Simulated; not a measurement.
**C₂H₃I: up Jacob's ladder to CCSD(T)**

How much do the methods differ for C₂H₃I? The plan is to run it at one geometry with functionals of several rungs and with coupled cluster. The yardstick is the atomisation energy at the CCSD(T) limit.

Program: an electronic-structure code, Gaussian basis. Level of theory: functionals in def2-TZVPP, the program's frozen cores in correlated methods. These are calculated values, not measurements.

The runs, in order: LDA (SPW92), PBE-D4, revPBE-D4, BLYP-D4, r2SCAN-D4, B97M-V, PBE0-D4, B3LYP-D4, r2SCANh-D4, r2SCAN0-D4, HSE06-D4, BHLYP-D4, CAM-B3LYP-D4, LC-ωPBE, ωB97X-V, ωB97M-V, B2PLYP, PBE-QIDH; CCSD(T)/def2-SVP; CCSD(T)/def2-TZVPP; MP2/def2-QZVPP; extrapolation to the limit; RPA on PBE.

## Step 1: The relaxed structure

The geometry comes from an earlier relaxation with PBE0-D4 in a triple-zeta def2 set; it is a stationary point. I takes the def2 core potential; no spin-orbit term is included.

SMILES `C=CI`, 6 atoms, charge 0, spin multiplicity 1.

Atoms are counted from 1 here; the program's logs count them from 0.

Bond lengths: C1–C2 1.320 Å, C1–H4 1.083 Å, C1–H5 1.086 Å, C2–I3 2.078 Å, C2–H6 1.082 Å. Angles: C2–C1–H4 122.8°, C2–C1–H5 119.6°, H4–C1–H5 117.7°, C1–C2–I3 123.7°, C1–C2–H6 123.5°, I3–C2–H6 112.8°.

## Step 2: LDA

This LDA is Slater exchange with PW92 correlation.

in.yaml

```yaml
crystal:
  periodic: [false, false, false]
  atoms:
    - {symbol: C, position_ang: [-0.622971, 0.068683, -0.457442]}
    - {symbol: C, position_ang: [0.372872, 0.151343, 0.404444]}
    - {symbol: I, position_ang: [1.844549, -1.301734, 0.608640]}
    - {symbol: H, position_ang: [-0.748788, -0.771198, -1.129510]}
    - {symbol: H, position_ang: [-1.355588, 0.868169, -0.507335]}
    - {symbol: H, position_ang: [0.509916, 0.984727, 1.081203]}
basis:
  gaussian: {orbitals: def2-TZVPP}
hamiltonian: {xc: lda}
output: {orbitals: {seedname: orbitals}}
```

Run with:

```console
dft run in.yaml --threads 4 --pin off --events-out ev --progress --plain --max-ram 10444MiB
```

The runs that follow: PBE-D4 (GGA); revPBE-D4 (GGA); BLYP-D4 (GGA); r2SCAN-D4 (meta-GGA); B97M-V (meta-GGA); B3LYP-D4 (hybrid); r2SCANh-D4 (hybrid); r2SCAN0-D4 (hybrid); HSE06-D4 (hybrid); BHLYP-D4 (hybrid); CAM-B3LYP-D4 (range-separated); LC-ωPBE (range-separated); ωB97X-V (range-separated); ωB97M-V (range-separated); B2PLYP (double hybrid); PBE-QIDH (double hybrid); CCSD(T) in def2-SVP; CCSD(T) in def2-TZVPP; MP2 in def2-QZVPP; RPA on PBE orbitals.

**Question.** What will the summary of the whole plan be? Wanted: atomisation energy, CCSD(T)/CBS; farthest beyond LDA; mean size of error, GGA; mean size of error, meta-GGA; mean size of error, hybrid; mean size of error, range-separated; mean size of error, double hybrid; gap, smallest and largest; T1 diagnostic.

The runs gave:

| quantity | value |
| --- | --- |
| atomisation energy, CCSD(T)/CBS | 2177.8 kJ/mol |
| functionals within 21.8 kJ/mol (1.0 %) | revPBE-D4, BLYP-D4, r2SCAN-D4, B97M-V, PBE0-D4, B3LYP-D4, r2SCANh-D4, HSE06-D4, CAM-B3LYP-D4, ωB97X-V, ωB97M-V, PBE-QIDH |
| farthest beyond LDA | BHLYP-D4 (-78.5 kJ/mol) |
| mean size of error, GGA | 21.9 kJ/mol |
| mean size of error, meta-GGA | 4.0 kJ/mol |
| mean size of error, hybrid | 27.2 kJ/mol |
| mean size of error, range-separated | 16.9 kJ/mol |
| mean size of error, double hybrid | 18.6 kJ/mol |
| gap, smallest and largest | 4.39 eV (BLYP-D4), 11.31 eV (LC-ωPBE) |
| T1 diagnostic | 0.0097 |
| triples share of the correlation energy | 3.2 % |

What this shows: LDA overbinds by 320.2 kJ/mol (15 %). PBE-D4 is off by +59.7 kJ/mol. Double hybrids carry the basis error of their MP2 part in triple zeta, and no dispersion term here, so their miss is partly the set-up's. The rungs meta-GGA, range-separated, double hybrid miss on average by less than the doubt on the reference (21.8 kJ/mol), so they tie. The reference freezes the cores and leaves out spin-orbit coupling and excitations past (T), and its outer-core shells are covered unevenly, so misses under about 21.8 kJ/mol can't be ranked. All levels share the lack of spin-orbit coupling, which lowers the free heavy atoms and so the true binding. Hartree-Fock recovers 72 % of the binding; the rest is correlation. CCSD(T) in def2-SVP is off by -115.8 kJ/mol, worse than the median functional, from the basis alone. Orbital gaps span 4.4 to 11.3 eV; exact exchange widens them. Against the measured enthalpy of formation, CCSD(T)/CBS is off by -29.2 kJ/mol and PBE-D4 by -88.9 kJ/mol. Left out at every level are anharmonicity, which would lower the calculated values a little, and the spin-orbit lowering of the C, I atoms, which would raise them by several kJ/mol an atom or more for Cl, Br and I; core-valence correlation, missing in the reference, would lower it. Correlated methods include outer-core shells of I, which these sets cover unevenly.

**Sources of the measured values.**

Active Thermochemical Tables 1.112 reports, for the gas of C2H3I at 298.15 K: enthalpy of formation 130.6 ± 1.2 kJ/mol.

Timing: 23 of the runs behind this (inputs of 6 atoms) needed 0.95 to 34 s of wall time each (median 2.3 s), on 4 threads of Arm Neoverse V1. For example: BLYP-D4/def2-TZVPP single point, 0.95 s; PBE-D4/def2-TZVPP single point, 1.2 s; B3LYP-D4/def2-TZVPP single point, 1.5 s; r2SCAN0-D4/def2-TZVPP single point, 2.3 s; wB97M-V/def2-TZVPP single point, 4.6 s; PBE0-D4/def2-TZVP vibrational analysis, 34 s. Each time covers all that its run computed. The hosts were shared, so the times are rough. The program was a development build.
